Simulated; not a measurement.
**BGeH (singlet): one geometry, many settings at angle Ge1–B2–H3 = 105.0°**

What do other methods and options give for BGeH (singlet) at this geometry, and how long do they take?

Method: the settings change from run to run; program: unnamed code, Gaussian basis.

19 further runs of the same task are left out: 13 that didn't finish, 6 set aside as unsound or not needed.

## Step 1: The geometry

The geometry derives from a PBE0/def2-TZVP stationary point (not a proven minimum). One angle is set to the value named; bond lengths are kept. No spin-orbit coupling is included. The filled d shell of Ge may be among the frozen orbitals whatever the setting's name suggests; the logs give the count.

3 atoms, charge 0, spin multiplicity 1.

Atoms are counted from 1 here; the program's logs count them from 0.

Bond lengths: Ge1–B2 1.963 Å, B2–H3 1.188 Å. Angles: Ge1–B2–H3 105.0°.

Coordinates:

```
Ge    0.1586    0.0000    0.2292
B    -1.0363    0.0000   -1.3280
H    -0.3132    0.0000   -2.2704
```

## Step 2: MP2 on RHF/6-31G*

Contents of in.yaml:

```yaml
crystal:
  periodic: [false, false, false]
  atoms:
    - {symbol: Ge, position_ang: [0.158579, 0.000000, 0.229157]}
    - {symbol: B, position_ang: [-1.036304, 0.000000, -1.328045]}
    - {symbol: H, position_ang: [-0.313188, 0.000000, -2.270429]}
basis:
  gaussian: {orbitals: "6-31G*"}
magnetization: {spin_polarized: false}
correlation: {method: mp2, electrons: valence}
output: {forces: true}
```

On the command line:

```
dft run in.yaml --threads 1 --pin off --events-out ev --progress --plain --max-ram 2393MiB
```

The log of the run:

```text
Functional definition: HF
  name "HF"
  cite "Fock, Z. Phys. 61, 126 (1930) doi:10.1007/BF01340294"
  parent pbe
  exchange = exact_x
  correlation = 0
481 factors; integrals over basis functions are off by at most 7.4e-4 eV
mean field evaluation 1: about -57147.9061 eV, gradient 8.8e0 eV
mean field evaluation 2: about -57147.9174 eV, gradient 8.8e0 eV
mean field evaluation 4: about -57148.5278 eV, gradient 2.4e0 eV
mean field evaluation 8: about -57148.5896 eV, gradient 3.1e-1 eV
mean field evaluation 16: about -57148.5894 eV, gradient 8.5e-1 eV
mean field evaluation 32: about -57148.5936 eV, gradient 2.1e-6 eV
mean field evaluation 64: about -57148.4573 eV, gradient 5.1e0 eV
mean field evaluation 96: about -57148.3866 eV, gradient 3.1e-1 eV
mean field -57148.59362235 eV, -2100.1720789134 hartree, gradient 2.1e-6 eV, S^2 0.000000; 8 other end points of the search recorded, 0 dependent functions left out; unrestricted orbitals would lower it
unrestricted determinant -57150.04355494 eV, -2100.2253629533 hartree, S^2 1.2089
10 core orbitals not correlated: weight in the atoms' cores, before any rotation towards them, 1.000 or more for the frozen orbitals, at most 0.000 for the correlated occupied ones
reference -57148.59362235 eV, -2100.1720789134 hartree; 9, 9 occupied and 33, 33 virtual orbitals, 481 factors
second order -8.74262377 eV of doubles, -0.00000000 eV of singles
the calculation of the forces begins
Total energy: -57157.33624613 eV, -2100.4933644111 hartree
Atom 0 at     0.158579     0.000000     0.229157 Å, force    -1.420376     0.000002    -1.063003 eV/Å
Atom 1 at    -1.036304     0.000000    -1.328045 Å, force     1.754305    -0.000001     1.930030 eV/Å
Atom 2 at    -0.313188     0.000000    -2.270429 Å, force    -0.333928    -0.000002    -0.867027 eV/Å
Dipole moment:    -0.323685    -0.808705    -0.022331 e Å
```

Run time: 3.5 s. Hardware: 1 thread of Intel Xeon Platinum 8259CL at 2.50GHz, shared host.

## Step 3: CCSDT on RHF/STO-3G

in.yaml: that of step 2 with these lines changed.

```diff
@@ -7,5 +7,5 @@
 basis:
-  gaussian: {orbitals: "6-31G*"}
+  gaussian: {orbitals: STO-3G}
 magnetization: {spin_polarized: false}
-correlation: {method: mp2, electrons: valence}
-output: {forces: true}
+hamiltonian: {pseudopotentials: {relativity: none}}
+correlation: {method: ccsdt, electrons: outside_noble_gas}
```

Same command.

The log of the run, cut to the lines that bear on the results:

```text
Functional definition: HF
  name "HF"
  cite "Fock, Z. Phys. 61, 126 (1930) doi:10.1007/BF01340294"
  parent pbe
[...]
310 factors; integrals over basis functions are off by at most 4.9e-8 eV
[...]
mean field -56502.91659616 eV, -2076.4438858564 hartree, gradient 3.3e-7 eV, S^2 0.000000; 10 other end points of the search recorded, 0 dependent functions left out; unrestricted orbitals would lower it
determinant -56502.91659616 eV, -2076.4438858564 hartree, with singles and doubles -56506.43279313 eV, -2076.5731037116 hartree
determinant -56502.88750070 eV, -2076.4428166180 hartree, with singles and doubles -56506.41718770 eV, -2076.5725302228 hartree
determinant -56502.82990242 eV, -2076.4406999202 hartree, with singles and doubles -56506.21559221 eV, -2076.5651217251 hartree
determinant -56502.91659616 eV, -2076.4438858564 hartree, with singles and doubles -56506.45164626 eV, -2076.5737965515 hartree
determinant -56502.88750070 eV, -2076.4428166180 hartree, with singles and doubles -56506.41644936 eV, -2076.5725030891 hartree
determinant -56502.82990242 eV, -2076.4406999202 hartree, with singles and doubles -56506.21714280 eV, -2076.5651787084 hartree
[...]
unrestricted determinant -56505.02548018 eV, -2076.5213859147 hartree, S^2 1.1614
15 core orbitals not correlated, not the lowest: weight in the atoms' cores, before any rotation towards them, 0.959 or more for the frozen orbitals, at most 0.052 for the correlated occupied ones
reference -56502.88750070 eV, -2076.4428166180 hartree; 4, 4 occupied and 5, 5 virtual orbitals, 310 factors
second order -2.68756230 eV of doubles, -0.00000000 eV of singles
cycle   1  -3.01949054 eV  change   -3.3e-1 eV  update   1.4e-1
[...]
cycle  25  -3.69059379 eV  change    7.0e-7 eV  update   3.0e-7
Total energy: -56506.57809449 eV, -2076.5784434382 hartree
```

Run time: 4.2 s. Hardware: 1 thread of Intel Xeon Platinum 8259CL at 2.50GHz, shared host.

From the report: correlation -3.6906 eV; T1 0.049; largest double amplitude 0.30.

## Step 4: NEVPT2(6,6)/STO-3G

Contents of in.yaml:

```yaml
crystal:
  periodic: [false, false, false]
  atoms:
    - {symbol: Ge, position_ang: [0.158579, 0.000000, 0.229157]}
    - {symbol: B, position_ang: [-1.036304, 0.000000, -1.328045]}
    - {symbol: H, position_ang: [-0.313188, 0.000000, -2.270429]}
basis:
  gaussian: {orbitals: STO-3G}
correlation: {method: sc_nevpt2, electrons: valence, active_space: {window: {electrons: 6, orbitals: 6}, states: [{multiplicity: 1, weights: [1, 1]}], root: 0}}
scf: {lower_state_search: light}
```

Launched as before.

The log of the run, cut to the lines that bear on the results:

```text
Functional definition: HF
  name "HF"
  cite "Fock, Z. Phys. 61, 126 (1930) doi:10.1007/BF01340294"
  parent pbe
[...]
310 factors; integrals over basis functions are off by at most 4.9e-8 eV
[...]
mean field -56502.91659616 eV, -2076.4438858564 hartree, gradient 6.9e-6 eV, S^2 0.000000; 9 other end points of the search recorded, 0 dependent functions left out; unrestricted orbitals would lower it
reference -56502.88750070 eV, -2076.4428166180 hartree; 19, 19 occupied and 5, 5 virtual orbitals, 310 factors
state -56505.45230415 eV, -2076.5370714064 hartree
state -56505.36134313 eV, -2076.5337286506 hartree
state -56505.45230415 eV, -2076.5370714064 hartree; corrected -56506.30903384 eV, -2076.5685556416 hartree
state -56505.36134313 eV, -2076.5337286506 hartree; corrected -56506.30159367 eV, -2076.5682822204 hartree
Total energy: -56506.30903384 eV, -2076.5685556416 hartree
```

Wall time 2.1 s (1 thread of Intel Xeon Platinum 8259CL at 2.50GHz, shared host).

From the report: 208 determinants; active occupations (of the averaged states) 1.98, 1.88, 1.35, 0.58, 0.12, 0.09.

## Step 5: BCCD on RHF/def2-SVP

Contents of in.yaml:

```yaml
crystal:
  periodic: [false, false, false]
  atoms:
    - {symbol: Ge, position_ang: [0.158579, 0.000000, 0.229157]}
    - {symbol: B, position_ang: [-1.036304, 0.000000, -1.328045]}
    - {symbol: H, position_ang: [-0.313188, 0.000000, -2.270429]}
basis:
  gaussian: {orbitals: def2-SVP}
magnetization: {spin_polarized: false}
correlation: {method: bccd, electrons: valence}
accuracy: high
```

Same command.

The log of the run, cut to the lines that bear on the results:

```text
Functional definition: HF
  name "HF"
  cite "Fock, Z. Phys. 61, 126 (1930) doi:10.1007/BF01340294"
  parent pbe
[...]
958 factors; integrals over basis functions are off by at most 4.2e-9 eV
[...]
mean field -57148.69125793 eV, -2100.1756669548 hartree, gradient 8.2e-8 eV, S^2 0.000000; 9 other end points of the search recorded, 0 dependent functions left out; unrestricted orbitals would lower it
[...]
determinant -57148.69125793 eV, -2100.1756669548 hartree, with singles and doubles -57157.03974466 eV, -2100.4824681833 hartree
determinant -57148.68314654 eV, -2100.1753688668 hartree, with singles and doubles -57157.03398585 eV, -2100.4822565508 hartree
determinant -57148.53646667 eV, -2100.1699784807 hartree, with singles and doubles -57156.78226544 eV, -2100.4730059966 hartree
determinant -57148.69125793 eV, -2100.1756669548 hartree, with singles and doubles -57156.99491184 eV, -2100.4808206075 hartree
determinant -57148.68314654 eV, -2100.1753688668 hartree, with singles and doubles -57157.03538869 eV, -2100.4823081043 hartree
determinant -57148.53646667 eV, -2100.1699784807 hartree, with singles and doubles -57156.78451576 eV, -2100.4730886942 hartree
[...]
unrestricted determinant -57150.13200850 eV, -2100.2286135617 hartree, S^2 1.2059
10 core orbitals not correlated: weight in the atoms' cores, before any rotation towards them, 1.000 or more for the frozen orbitals, at most 0.000 for the correlated occupied ones
reference -57148.68314654 eV, -2100.1753688668 hartree; 9, 9 occupied and 32, 32 virtual orbitals, 958 factors
second order -7.76953973 eV of doubles, -0.00000000 eV of singles
cycle   1  -8.30219666 eV  change    5.0e-2 eV  update   3.0e-2
[...]
cycle  26  -8.29804779 eV  change   -1.0e-9 eV  update   1.1e-9
WARN: the results are in doubt because among natural orbitals full CI differs from the method by -0.092 eV
Total energy: -57156.98119434 eV, -2100.4803164985 hartree
In doubt: among natural orbitals full CI differs from the method by -0.092 eV
```

Run time: 18 s. Hardware: 1 thread of Intel Xeon Platinum 8259CL at 2.50GHz, shared host.

From the report: correlation -8.2980 eV; largest double amplitude 0.16. The program marks this result as in doubt; its last lines say why.

## Step 6: CCSD on UHF/aug-cc-pVDZ

in.yaml: that of step 5 with these lines changed.

```diff
@@ -7,5 +7,6 @@
 basis:
-  gaussian: {orbitals: def2-SVP}
-magnetization: {spin_polarized: false}
-correlation: {method: bccd, electrons: valence}
+  gaussian: {orbitals: aug-cc-pVDZ}
+magnetization: {spin_polarized: true, initial_magnetization: 0}
+correlation: {method: ccsd, electrons: outside_noble_gas}
 accuracy: high
+scf: {omitted_lower_state_checks: [cluster_reference]}
```

Launched as before.

The log of the run, cut to the lines that bear on the results:

```text
Functional definition: HF
  name "HF"
  cite "Fock, Z. Phys. 61, 126 (1930) doi:10.1007/BF01340294"
  parent pbe
[...]
1262 factors; integrals over basis functions are off by at most 4.4e-9 eV
[...]
mean field -57157.14560712 eV, -2100.4863585569 hartree, gradient 1.5e-8 eV, S^2 1.208062; 20 other end points of the search recorded, 0 dependent functions left out
15 core orbitals not correlated: weight in the atoms' cores, before any rotation towards them, 1.000 or more for the frozen orbitals, at most 0.000 for the correlated occupied ones
reference -57157.14560712 eV, -2100.4863585569 hartree; 4, 4 occupied and 49, 49 virtual orbitals, 1262 factors
second order -3.15574880 eV of doubles, -0.00000000 eV of singles
cycle   1  -3.74727331 eV  change   -5.9e-1 eV  update   8.4e-2
[...]
cycle  40  -4.20233679 eV  change  -2.4e-10 eV  update  3.8e-10
WARN: the results are in doubt because among natural orbitals full CI differs from the method by +0.231 eV
Total energy: -57161.34794391 eV, -2100.6407915855 hartree
In doubt: among natural orbitals full CI differs from the method by +0.231 eV
Checks for a lower state left out: cluster_reference
```

Wall time 24 s (1 thread of Intel Xeon Platinum 8259CL at 2.50GHz, shared host); peak memory 0.34 GiB.

From the report: ⟨S²⟩ of the determinant 1.208 (pure singlet: 0.00); correlation -4.2023 eV; T1 0.060; largest double amplitude 0.07. The determinant is far from a pure spin state, so its energy mixes those of several spin states (harmless only where they are near-degenerate, as at dissociation). The program marks this result as in doubt; its last lines say why.

## Step 7: The runs in one table

 † marks a result that the program doubts.

```csv
level,correlated,functions,energy (eV),time
MP2 on RHF/6-31G*,valence,52,-57157.3362,3.5 s
CCSDT on RHF/STO-3G,outside noble gas,24,-56506.5781,4.2 s
"NEVPT2(6,6)/STO-3G (lowest root of an average)",valence,24,-56506.3090,2.1 s
BCCD on RHF/def2-SVP †,valence,51,-57156.9812,18 s
CCSD on UHF/aug-cc-pVDZ †,outside noble gas,68,-57161.3479,24 s
```

## Step 8: What came out

| quantity | value |
| --- | --- |
| runs | 5 |
| quickest | NEVPT2(6,6)/STO-3G (lowest root of an average), 2.1 s |
| slowest | CCSD on UHF/aug-cc-pVDZ †, 24 s |

**Reading.** Total energies in different bases, with other cores or another treatment of relativity can't be set against each other. CCSD on UHF/aug-cc-pVDZ † took 11 times as long as NEVPT2(6,6)/STO-3G (lowest root of an average); the jobs differ in more than the method.
